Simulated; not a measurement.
# Li3In2: a trial structure relaxed

Aim: relax Li3In2 from this start, structure reported for this formula (R-3m, No. 166), and see where it ends.

Computed with an electronic-structure code (DFT PBE, scalar-relativistic, plane waves, PAW, unless a step's input says otherwise).

## (1) Starting point

It takes space group R-3m (No. 166, trigonal). The conventional cell has a = 4.748 Å, b = 4.748 Å, c = 14.740 Å, α = 90.00°, β = 90.00°, γ = 120.00°. Li (site symmetry -3m) has 6 Li at 2.91 Å and 8 In at 3.03 to 3.33 Å as nearest neighbours. Li (site symmetry 3m) is surrounded by 4 In at 2.85 to 2.89 Å and 4 Li at 2.91 to 2.98 Å. Around In (site symmetry 3m) lie 5 Li at 2.85 to 3.03 Å and 3 In at 2.97 Å.

Structure file:

```cif
data_structure
_symmetry_space_group_name_H-M 'R-3m:H'
_symmetry_Int_Tables_number 166
_cell_length_a 4.7480
_cell_length_b 4.7480
_cell_length_c 14.7400
_cell_angle_alpha 90.000
_cell_angle_beta 90.000
_cell_angle_gamma 120.000
_cell_volume 287.77
loop_
_atom_site_label
_atom_site_type_symbol
_atom_site_symmetry_multiplicity
_atom_site_Wyckoff_symbol
_atom_site_fract_x
_atom_site_fract_y
_atom_site_fract_z
_atom_site_occupancy
Li1 Li 3 a 0.00000 0.00000 0.00000 1
Li2 Li 6 c 0.33333 0.66667 0.06567 1
In1 In 6 c 0.66667 0.33333 0.12793 1
```

## (2) Quick check of gap, pressure and forces

input.yaml reads:

```yaml
crystal:
  lattice:
    - [2.3740002994, 1.3706297119, 4.91333]
    - [-2.3740002994, 1.3706297119, 4.91333]
    - [0.0, -2.7412594238, 4.91333]
  atoms:
    - { symbol: Li, position: [0.0, 0.0, 0.0] }
    - { symbol: Li, position: [0.399, 0.399, 0.399] }
    - { symbol: Li, position: [0.601, 0.601, 0.601] }
    - { symbol: In, position: [0.7946, 0.7946, 0.7946] }
    - { symbol: In, position: [0.2054, 0.2054, 0.2054] }
basis:
  ecutwfc: 420
kpoints:
  mp_grid: { grid: [6, 6, 6] }
hamiltonian:
  xc: pbe
scf:
  occupations: { method: gaussian, width: 0.1 }
  lower_state_search: "off"
output:
  forces: true
  stress: true
  eigenvalues: true
```

Started as:

```bash
dft run input.yaml --threads 1 --pin off --max-ram 2560MiB --backend cpu --events-out ev --progress --plain --runs-dir out
```

What it wrote (excerpt; [...] marks lines left out):

```text
[...]
SCF converged after 7 iterations
Free energy (F): -11811.289181 eV
[...]
E sigma→0 (E₀):  -11811.287190 eV
Entropy (-TS):   -0.003981 eV (-0.796 meV/atom)
Fermi energy:    6.667751 eV
[...]
--- Forces (eV/Å), atoms counted from 1 ---
  atom   1  Li     0.00000000    -0.00000000    -0.00000000
  atom   2  Li     0.00000000     0.00000000     0.14233096
  atom   3  Li     0.00000000    -0.00000000    -0.14233096
  atom   4  In     0.00000000     0.00000000    -0.19465726
  atom   5  In     0.00000000    -0.00000000     0.19465726
[...]
--- Stress (GPa, compression-positive) ---
        0.159222      -0.000000       0.000000
       -0.000000       0.159222       0.000000
        0.000000       0.000000       0.182883
  P = ⅓ Tr σ = 0.1671 GPa (1.671 kbar)
--- Band table (eV; the first three rows and the last of 32) ---
  k-point 0: bands = ["-40.0464", "-39.8599", "-39.8532", "-8.0498", "-8.0498", "-7.9256", "-7.9256", "-7.8177", "-7.7671", "-7.6072", "-7.6072", "-7.5597", "-7.5597", "-1.4658", "4.6135", "5.8354", "7.2607", "7.2607", "8.0356", "9.0091", "9.0091", "10.3485"]
[...]
```

Wall time 3.8 s (1 thread of Arm Neoverse V2, shared host); peak memory 0.38 GiB.

Read-out: pressure 0.2 GPa, largest force 0.19 eV/Å, gap on this mesh none (metal). By this gap the next run takes a mesh of 12×12×12.

## (3) Full relaxation

input.yaml, as its differences from that of step 2:

```diff
@@ -14,3 +14,3 @@
 kpoints:
-  mp_grid: { grid: [6, 6, 6] }
+  mp_grid: { grid: [12, 12, 12] }
 hamiltonian:
@@ -19,3 +19,2 @@
   occupations: { method: gaussian, width: 0.1 }
-  lower_state_search: "off"
 output:
@@ -24 +23,6 @@
   eigenvalues: true
+relax:
+  adjacent_minimum: "off"
+  f_tol: 0.01
+  max_steps: 80
+  cell: { stress_tol: 0.05 }
```

Started as:

```bash
dft run input.yaml --threads 1 --pin off --max-ram 2560MiB --backend cpu --events-out ev --progress --plain --runs-dir out
```

What it wrote:

```text
Warning: RAYON_NUM_THREADS=1 ignored (pool sized by the plan → 1); use --threads N
Engine: dft, aarch64-unknown-linux-gnu
Pseudopotentials: kind: paw
Pseudopotential: Li, paw, valence charge 3, recommended cutoff 420 eV (normal), Li.paw
Pseudopotential: In, paw, valence charge 13, recommended cutoff 420 eV (normal), In.paw
Functional definition: PBE
  parameter kappa = 0.804
  parameter beta = 0.06672455060314922
  exchange = pbe_x(kappa = kappa, mu = beta*pi^2/3)
  correlation = pbe_c(beta = beta)
Crystal: 5 atoms, lattice volume = 95.924 Å³
Basis set: ecut = 420 eV, 1889 PW (Γ), exchange–correlation on 80×80×80 points (8 copies of the dense FFT grid, shifted against one another)
Bands: 23, of which v1, the nominal top of the filled ones, is band 18 counted from 1 (17 counted from 0)
Symmetry: 12 space group operations
Space group: R-3m (ITA 166), of the structure as read, at distance tolerance 4.6e-5 Å
k-points: 189 of 1728
Non-local potential: Li, projectors of the file, l = 0: 3, l = 1: 2, l = 2: 1
Non-local potential: In, projectors of the file, l = 0: 2, l = 1: 2, l = 2: 2, l = 3: 2
PAW form: soft (Blöchl's): semilocal exchange-correlation on the pseudo side does not see the compensation charge
PAW one-centre angular grid: Li, 110 points (default); XC on 64 Gauss nodes
PAW one-centre angular grid: In, 590 points (default); XC on 64 Gauss nodes
Initial density: superposition of atomic densities (neutral atoms: chi_scale 0, normalization atom), corrected by the library's trained network
Initial wavefunctions: pseudopotential atomic-orbital guess
Functional: x = pbe(κ = 0.804, μ = 0.2195149727645171), c = pbe(β = 0.06672455060314922)
SCF iter   1: F=—  HF=-11811.288239 eV  |F-HF|=—  |Δ(HF+E_count)|=         —  Δρ=1.88e-3  dr2=6.81e-3  ethr=1.77e-3  ⟨swp⟩=6.1  Hψ=20605  notcnv=0
preconditioner: auto → Kerker (q_TF=auto, 2.306 Å⁻¹)  [metal: Δε(μ)=0.019 eV  Ē_g=14.144 eV  σ=0.100 eV  W_gap=0.11  n_scr=20 (ndim 8)  ℏωp=20.4 eV  f_vac=0.000  D(μ)=1.25/eV (n_scr^D=2)]
SCF iter   2: F=—  HF=-11811.284912 eV  |F-HF|=—  |Δ(HF+E_count)|=   3.33e-3  Δρ=1.35e-3  dr2=3.60e-3  ethr=1.95e-5  ⟨swp⟩=2.0  Hψ=8224  notcnv=0
SCF iter   3: F=—  HF=-11811.284280 eV  |F-HF|=—  |Δ(HF+E_count)|=   6.32e-4  Δρ=7.70e-4  dr2=4.96e-4  ethr=1.03e-5  ⟨swp⟩=2.0  Hψ=6840  notcnv=0
SCF iter   4: F=—  HF=-11811.284093 eV  |F-HF|=—  |Δ(HF+E_count)|=   1.87e-4  Δρ=3.38e-4  dr2=8.98e-5  ethr=1.42e-6  ⟨swp⟩=2.0  Hψ=6834  notcnv=0
SCF iter   5: F=—  HF=-11811.284065 eV  |F-HF|=—  |Δ(HF+E_count)|=   2.79e-5  Δρ=8.98e-5  dr2=7.26e-6  ethr=2.57e-7  ⟨swp⟩=2.1  Hψ=6253  notcnv=0
SCF iter   6: F=—  HF=-11811.284063 eV  |F-HF|=—  |Δ(HF+E_count)|=   2.22e-6  Δρ=1.43e-5  dr2=3.12e-7  ethr=2.08e-8  ⟨swp⟩=2.0  Hψ=6786  notcnv=0
SCF iter   7: F=-11811.284063 eV  HF=-11811.284063 eV  |F-HF|=1.91e-8  |Δ(HF+E_count)|=   3.83e-8  Δρ=4.60e-6  dr2=2.65e-8  ethr=2.86e-10  ⟨swp⟩=8.0  Hψ=18067  notcnv=0
SCF 1 converged in 7 iterations: F = -11811.284063 eV  dr2 = 2.65e-8
relax step   1: F+E_penalty+E_count = -11811.28406285 eV  Δ(F+E_penalty+E_count) = +0.000e0 eV  max|allowed force component| = 1.689e-1 eV/Å  Δτ_max = 0.0000 Å  P = +0.333 GPa  Ω = 95.924 Å³  (7 SCF iters, dr2 threshold 1.00e-7 eV, accepted)
Crystal: 5 atoms, lattice volume = 96.638 Å³
Basis set: ecut = 420 eV, 1883 PW (Γ), exchange–correlation on 80×80×80 points (8 copies of the dense FFT grid, shifted against one another)
Initial density: handed on by an earlier stage of this run
Initial wavefunctions: those handed on with the density
iter 1 solved again at ethr=1.70e-4 eV; its pass at ethr=3.10e-3 eV (dr2=5.96e-2 eV) is discarded
SCF iter   1: F=—  HF=-11811.310561 eV  |F-HF|=—  |Δ(HF+E_count)|=         —  Δρ=5.46e-3  dr2=5.91e-2  ethr=1.70e-4  ⟨swp⟩=1.0  Hψ=25350  notcnv=0
preconditioner: auto → Kerker (q_TF=auto, 2.303 Å⁻¹)  [metal: Δε(μ)=0.011 eV  Ē_g=14.128 eV  σ=0.100 eV  W_gap=0.06  n_scr=20 (ndim 8)  ℏωp=20.3 eV  f_vac=0.000  D(μ)=1.13/eV (n_scr^D=2)]
SCF iter   2: F=—  HF=-11811.301068 eV  |F-HF|=—  |Δ(HF+E_count)|=   9.49e-3  Δρ=3.44e-3  dr2=2.90e-2  ethr=1.69e-4  ⟨swp⟩=1.0  Hψ=4348  notcnv=0
SCF iter   3: F=—  HF=-11811.291445 eV  |F-HF|=—  |Δ(HF+E_count)|=   9.62e-3  Δρ=6.92e-4  dr2=6.53e-4  ethr=8.28e-5  ⟨swp⟩=2.0  Hψ=5043  notcnv=0
SCF iter   4: F=—  HF=-11811.291330 eV  |F-HF|=—  |Δ(HF+E_count)|=   1.15e-4  Δρ=2.04e-4  dr2=6.21e-5  ethr=1.86e-6  ⟨swp⟩=2.2  Hψ=5140  notcnv=0
SCF iter   5: F=—  HF=-11811.291311 eV  |F-HF|=—  |Δ(HF+E_count)|=   1.89e-5  Δρ=5.30e-5  dr2=3.12e-6  ethr=1.77e-7  ⟨swp⟩=2.1  Hψ=7101  notcnv=0
SCF iter   6: F=-11811.291312 eV  HF=-11811.291312 eV  |F-HF|=1.38e-8  |Δ(HF+E_count)|=   7.11e-7  Δρ=1.83e-5  dr2=3.79e-7  ethr=1.43e-9  ⟨swp⟩=6.6  Hψ=21486  notcnv=0
SCF 2 converged in 6 iterations: F = -11811.291312 eV  dr2 = 3.79e-7
relax step   2: F+E_penalty+E_count = -11811.29131180 eV  Δ(F+E_penalty+E_count) = -7.249e-3 eV  max|allowed force component| = 1.779e-1 eV/Å  Δτ_max = 0.1448 Å  P = -0.175 GPa  Ω = 96.638 Å³  energy of the carried Pulay correction = -9.820e-5 eV  (6 SCF iters, dr2 threshold 5.00e-7 eV, accepted)
Crystal: 5 atoms, lattice volume = 96.416 Å³
iter 1 solved again at ethr=4.40e-5 eV; its pass at ethr=3.10e-3 eV (dr2=1.54e-2 eV) is discarded
SCF iter   1: F=—  HF=-11811.308731 eV  |F-HF|=—  |Δ(HF+E_count)|=         —  Δρ=2.38e-3  dr2=1.56e-2  ethr=4.40e-5  ⟨swp⟩=1.5  Hψ=22192  notcnv=0
preconditioner: auto → Kerker (q_TF=auto, 2.304 Å⁻¹)  [metal: Δε(μ)=0.006 eV  Ē_g=14.127 eV  σ=0.100 eV  W_gap=0.03  n_scr=20 (ndim 8)  ℏωp=20.4 eV  f_vac=0.000  D(μ)=1.22/eV (n_scr^D=2)]
SCF iter   2: F=—  HF=-11811.306398 eV  |F-HF|=—  |Δ(HF+E_count)|=   2.33e-3  Δρ=1.56e-3  dr2=7.69e-3  ethr=4.40e-5  ⟨swp⟩=1.0  Hψ=4347  notcnv=0
SCF iter   3: F=—  HF=-11811.303952 eV  |F-HF|=—  |Δ(HF+E_count)|=   2.45e-3  Δρ=3.02e-4  dr2=2.08e-4  ethr=2.20e-5  ⟨swp⟩=2.0  Hψ=4982  notcnv=0
SCF iter   4: F=—  HF=-11811.303905 eV  |F-HF|=—  |Δ(HF+E_count)|=   4.69e-5  Δρ=9.02e-5  dr2=1.29e-5  ethr=5.96e-7  ⟨swp⟩=2.0  Hψ=5176  notcnv=0
SCF iter   5: F=—  HF=-11811.303904 eV  |F-HF|=—  |Δ(HF+E_count)|=   9.68e-7  Δρ=2.19e-5  dr2=5.36e-7  ethr=3.70e-8  ⟨swp⟩=2.8  Hψ=7322  notcnv=0
SCF iter   6: F=-11811.303904 eV  HF=-11811.303904 eV  |F-HF|=8.05e-9  |Δ(HF+E_count)|=   4.49e-8  Δρ=5.87e-6  dr2=4.55e-8  ethr=1.43e-9  ⟨swp⟩=6.0  Hψ=18812  notcnv=0
SCF 3 converged in 6 iterations: F = -11811.303904 eV  dr2 = 4.55e-8
relax step   3: F+E_penalty+E_count = -11811.30390419 eV  Δ(F+E_penalty+E_count) = -1.259e-2 eV  max|allowed force component| = 2.846e-2 eV/Å  Δτ_max = 0.0722 Å  P = -0.061 GPa  Ω = 96.416 Å³  energy of the carried Pulay correction = -6.777e-5 eV  (6 SCF iters, dr2 threshold 5.00e-7 eV, accepted)
Crystal: 5 atoms, lattice volume = 96.235 Å³
iter 1 solved again at ethr=4.86e-7 eV; its pass at ethr=3.10e-3 eV (dr2=1.70e-4 eV) is discarded
SCF iter   1: F=—  HF=-11811.304251 eV  |F-HF|=—  |Δ(HF+E_count)|=         —  Δρ=4.80e-4  dr2=1.73e-4  ethr=4.86e-7  ⟨swp⟩=3.7  Hψ=24479  notcnv=0
preconditioner: auto → Kerker (q_TF=auto, 2.305 Å⁻¹)  [metal: Δε(μ)=0.011 eV  Ē_g=14.146 eV  σ=0.100 eV  W_gap=0.06  n_scr=20 (ndim 8)  ℏωp=20.4 eV  f_vac=0.000  D(μ)=1.21/eV (n_scr^D=2)]
SCF iter   2: F=—  HF=-11811.304223 eV  |F-HF|=—  |Δ(HF+E_count)|=   2.77e-5  Δρ=2.53e-4  dr2=7.33e-5  ethr=4.86e-7  ⟨swp⟩=1.0  Hψ=4347  notcnv=0
SCF iter   3: F=—  HF=-11811.304197 eV  |F-HF|=—  |Δ(HF+E_count)|=   2.59e-5  Δρ=4.65e-5  dr2=7.99e-6  ethr=2.09e-7  ⟨swp⟩=1.6  Hψ=4519  notcnv=0
SCF iter   4: F=—  HF=-11811.304194 eV  |F-HF|=—  |Δ(HF+E_count)|=   3.24e-6  Δρ=2.06e-5  dr2=5.87e-7  ethr=2.28e-8  ⟨swp⟩=2.0  Hψ=4856  notcnv=0
SCF iter   5: F=-11811.304194 eV  HF=-11811.304194 eV  |F-HF|=6.17e-9  |Δ(HF+E_count)|=   8.89e-8  Δρ=4.36e-6  dr2=2.38e-8  ethr=1.45e-10  ⟨swp⟩=3.8  Hψ=18379  notcnv=0
SCF 4 converged in 5 iterations: F = -11811.304194 eV  dr2 = 2.38e-8
relax step   4: F+E_penalty+E_count = -11811.30419373 eV  Δ(F+E_penalty+E_count) = -2.895e-4 eV  max|allowed force component| = 1.291e-2 eV/Å  Δτ_max = 0.0083 Å  P = +0.024 GPa  Ω = 96.235 Å³  energy of the carried Pulay correction = -4.294e-5 eV  (5 SCF iters, dr2 threshold 5.06e-8 eV, accepted)
Crystal: 5 atoms, lattice volume = 96.285 Å³
iter 1 solved again at ethr=2.49e-8 eV; its pass at ethr=3.10e-3 eV (dr2=8.73e-6 eV) is discarded
SCF iter   1: F=—  HF=-11811.304240 eV  |F-HF|=—  |Δ(HF+E_count)|=         —  Δρ=1.58e-4  dr2=8.57e-6  ethr=2.49e-8  ⟨swp⟩=3.0  Hψ=23394  notcnv=0
preconditioner: auto → Kerker (q_TF=auto, 2.305 Å⁻¹)  [metal: Δε(μ)=0.012 eV  Ē_g=14.142 eV  σ=0.100 eV  W_gap=0.07  n_scr=20 (ndim 8)  ℏωp=20.4 eV  f_vac=0.000  D(μ)=1.21/eV (n_scr^D=2)]
SCF iter   2: F=—  HF=-11811.304230 eV  |F-HF|=—  |Δ(HF+E_count)|=   9.35e-6  Δρ=8.36e-5  dr2=3.19e-6  ethr=2.45e-8  ⟨swp⟩=1.0  Hψ=4347  notcnv=0
SCF iter   3: F=—  HF=-11811.304230 eV  |F-HF|=—  |Δ(HF+E_count)|=   6.82e-7  Δρ=1.17e-5  dr2=2.09e-7  ethr=9.10e-9  ⟨swp⟩=1.0  Hψ=4347  notcnv=0
SCF iter   4: F=—  HF=-11811.304230 eV  |F-HF|=—  |Δ(HF+E_count)|=   4.07e-8  Δρ=4.37e-6  dr2=3.85e-8  ethr=5.99e-10  ⟨swp⟩=1.1  Hψ=4373  notcnv=0
SCF iter   5: F=-11811.304230 eV  HF=-11811.304230 eV  |F-HF|=9.46e-10  |Δ(HF+E_count)|=   8.51e-9  Δρ=9.79e-7  dr2=1.67e-9  ethr=2.97e-11  ⟨swp⟩=5.7  Hψ=16668  notcnv=0
SCF 5 converged in 5 iterations: F = -11811.304230 eV  dr2 = 1.67e-9
relax step   5: F+E_penalty+E_count = -11811.30422973 eV  Δ(F+E_penalty+E_count) = -3.600e-5 eV  max|allowed force component| = 1.388e-4 eV/Å  Δτ_max = 0.0031 Å  P = -0.002 GPa  Ω = 96.285 Å³  energy of the carried Pulay correction = -4.984e-5 eV  (5 SCF iters, dr2 threshold 1.04e-8 eV, accepted)
Initial wavefunctions: pseudopotential atomic-orbital guess (no wavefunctions were taken with the density)
iter 1 solved again at ethr=3.85e-7 eV; its pass at ethr=3.10e-3 eV (dr2=1.35e-4 eV) is discarded
SCF iter   1: F=—  HF=-11811.304284 eV  |F-HF|=—  |Δ(HF+E_count)|=         —  Δρ=2.20e-5  dr2=2.24e-8  ethr=3.85e-7  ⟨swp⟩=2.4  Hψ=29981  notcnv=0
eigensolver tolerance schedule: the retry pair's looser diagonalisation over-reported the residual by 6019.95 of it (diagonalisation noise at 2.95 of the residual, at the tolerance the schedule requests for it); recorded, not acted on — ethr = c·dr2/N_el stays at c = 1.0e-1
SCF iter   2: F=—  HF=-11811.304280 eV  |F-HF|=—  |Δ(HF+E_count)|=   4.48e-6  Δρ=1.11e-5  dr2=5.82e-9  ethr=6.39e-11  ⟨swp⟩=3.4  Hψ=10424  notcnv=0
SCF iter   3: F=—  HF=-11811.304280 eV  |F-HF|=—  |Δ(HF+E_count)|=   8.65e-7  Δρ=2.05e-6  dr2=4.17e-10  ethr=1.66e-11  ⟨swp⟩=2.3  Hψ=5808  notcnv=0
SCF iter   4: F=—  HF=-11811.304280 eV  |F-HF|=—  |Δ(HF+E_count)|=   2.67e-8  Δρ=2.66e-7  dr2=5.59e-11  ethr=1.19e-12  ⟨swp⟩=3.0  Hψ=7615  notcnv=0
SCF iter   5: F=-11811.304280 eV  HF=-11811.304280 eV  |F-HF|=1.82e-12  |Δ(HF+E_count)|=  3.51e-10  Δρ=5.20e-8  dr2=3.91e-12  ethr=1.00e-12  ⟨swp⟩=4.9  Hψ=14849  notcnv=0
SCF 6 converged in 5 iterations: F = -11811.304280 eV  dr2 = 3.91e-12
relax step   6: F+E_penalty+E_count = -11811.30428043 eV  Δ(F+E_penalty+E_count) = -5.070e-5 eV  max|allowed force component| = 1.438e-4 eV/Å  Δτ_max = 0.0000 Å  P = -0.003 GPa  Ω = 96.285 Å³  stress off target by 2.79e-3 GPa  SCF on the basis re-selected at this cell (its energy is not comparable with the rows above)  (5 SCF iters)
basis re-selected at this cell: Δ(F+E_penalty+E_count) = -5.070e-5 eV, ΔP = -0.000 GPa vs the last step (what re-selecting the basis moved, of the pressure what is left beyond the Pulay correction that the steps carried, after the strain that the cell walked since its last selection, with what the two solves' SCF thresholds leave and, on support functions, any second-order correction that the steps lacked; it is no measure of the basis error at this ecutwfc). This SCF's stress stands 2.79e-3 GPa from its target on what of the cell is left free (relax.cell.stress_tol is 5.00e-2 GPa) and its largest allowed force component is 1.44e-4 eV/Å (relax.f_tol is 1.00e-2 eV/Å): within both
SCF converged after 5 iterations
Free energy (F): -11811.304280 eV
Harris-Foulkes:  -11811.304280 eV  (|F-HF|=1.82e-12)
Internal energy: -11811.298231 eV  (E = F + TS)
E sigma→0 (E₀):  -11811.301256 eV
Entropy (-TS):   -0.006049 eV (-1.210 meV/atom)
Fermi energy:    6.558775 eV
--- Per-component energies (eV) ---
  E_band       = -366.044476
  E_kinetic    = 550.998278
  E_local      = -2963.202380  (includes V_loc(G=0)·N_el)
  E_nonlocal   = 631.764240
  E_hartree    = 1148.349595
  E_xc         = -463.695112
  E_vxc        = -241.272334  (∫ρ·V_xc dr)
  E_paw        = -8370.185691  (= ΣΔE_a)
  E_vpaw       = -641.031554  (= ΣTr[D̂ρ^β])
  E_aug_tail   = 0.000116  (compensation charges beyond the density's cutoff)
  E_ewald      = -2345.327277
  E_smearing   = -0.006049  (= −TS)
  E_closure    = -0.000000  (closes the sum)
  Σ components = -11811.304280   (vs F -11811.304280, Δ=0.00e0)
--- Forces (eV/Å), atoms counted from 1 ---
  atom   1  Li    -0.00000000     0.00000000     0.00000000
  atom   2  Li    -0.00000000     0.00000000    -0.00000701
  atom   3  Li     0.00000000    -0.00000000     0.00000701
  atom   4  In    -0.00000000     0.00000000    -0.00014379
  atom   5  In     0.00000000    -0.00000000     0.00014379
  max |Σ_I F_I| component: 9.25e-18 eV/Å
--- Stress (GPa, compression-positive) ---
       -0.002786      -0.000000      -0.000000
       -0.000000      -0.002786      -0.000000
       -0.000000      -0.000000      -0.002325
  P = ⅓ Tr σ = -0.0026 GPa (-0.026 kbar)
--- Band table (eV; the first three rows and the last of 189) ---
  k-point 0: bands = ["-40.1180", "-39.9068", "-39.8971", "-8.0404", "-8.0404", "-7.9226", "-7.9226", "-7.8423", "-7.7651", "-7.6350", "-7.6350", "-7.5807", "-7.5807", "-1.4300", "4.6112", "5.7137", "7.2271", "7.2271", "8.0594", "8.8780", "8.8780", "10.2278", "10.2278"]
  k-point 1: bands = ["-40.1180", "-39.9068", "-39.8971", "-8.0409", "-8.0385", "-7.9198", "-7.9154", "-7.8391", "-7.7685", "-7.6421", "-7.6392", "-7.5811", "-7.5785", "-1.3708", "4.4824", "5.8038", "6.5467", "7.0353", "8.3367", "9.1355", "9.1730", "9.7580", "9.9371"]
  k-point 2: bands = ["-40.1179", "-39.9067", "-39.8972", "-8.0413", "-8.0318", "-7.9147", "-7.8960", "-7.8284", "-7.7791", "-7.6596", "-7.6474", "-7.5848", "-7.5748", "-1.1939", "4.0716", "5.5735", "6.2704", "6.6773", "8.2197", "8.9235", "9.0089", "9.9939", "10.3527"]
  k-point 188: bands = ["-40.1180", "-39.9049", "-39.8989", "-8.0308", "-8.0308", "-7.9170", "-7.9170", "-7.8422", "-7.7592", "-7.6363", "-7.6363", "-7.5934", "-7.5934", "-0.9627", "1.9238", "7.2106", "7.2106", "7.8588", "7.8588", "8.0519", "9.9677", "11.0086", "11.0352"]
--- Relaxed structure (5 steps of the walk, 5 accepted, 1 SCFs on fresh bases) ---
  F+E_penalty+E_count = -11811.30428043 eV   max|allowed force component| = 1.438e-4 eV/Å   (the final SCF, on the basis selected at the relaxed cell)
  cell:  # Å, volume = 96.2852 Å³
    - [2.3838650063031723, 1.3763251031008654, 4.891090221759761]
    - [-2.3838650063031723, 1.3763251031008654, 4.891090221759761]
    - [-7.595544960978725e-33, -2.752650206201731, 4.891090221759761]
  atoms:
    - { symbol: Li, position: [-7.767423818772554e-19, -7.767423818772553e-19, -7.767423818772558e-19] }
    - { symbol: Li, position: [0.4043176486899341, 0.4043176486899341, 0.4043176486899341] }
    - { symbol: Li, position: [0.595682351310066, 0.595682351310066, 0.595682351310066] }
    - { symbol: In, position: [0.7914172940220635, 0.7914172940220635, 0.7914172940220635] }
    - { symbol: In, position: [0.20858270597793643, 0.20858270597793643, 0.20858270597793643] }
```

Wall time 2.4 min (1 thread of Arm Neoverse V2, shared host); peak memory 0.62 GiB.

Relaxation path:

| step | energy from step 1 (eV/cell) | largest force component (eV/Å) | pressure (GPa) | volume (Å³) |
| --- | --- | --- | --- | --- |
| 1 | 0.0000 | 0.1689 | 0.33 | 95.92 |
| 2 | -0.0072 | 0.1779 | -0.18 | 96.64 |
| 3 | -0.0198 | 0.0285 | -0.06 | 96.42 |
| 4 | -0.0201 | 0.0129 | 0.02 | 96.24 |
| 5 | -0.0202 | 0.0001 | 0.00 | 96.29 |
| 6 | -0.0202 | 0.0001 | 0.00 | 96.29 |

Step 1 is the start. Step 6 repeats the geometry before it on a plane-wave basis chosen anew for that cell, so its energy need not be comparable with the rows above.

Lengths and angles in the start's conventional setting:

|  | before | after | change |
| --- | --- | --- | --- |
| a (Å) | 4.748 | 4.768 | +0.4 % |
| b (Å) | 4.748 | 4.768 | +0.4 % |
| c (Å) | 14.740 | 14.673 | -0.5 % |
| volume (Å³/atom) | 19.18 | 19.26 | +0.4 % |
| shortest distance (Å) | 2.854 | 2.808 | -1.6 % |
| space group (0.01 Å) | R-3m | R-3m | same |

Forces and stress were held to the start's 12 operations: a distortion of lower symmetry was not tested.

(Part 1 of 2 ends here.)
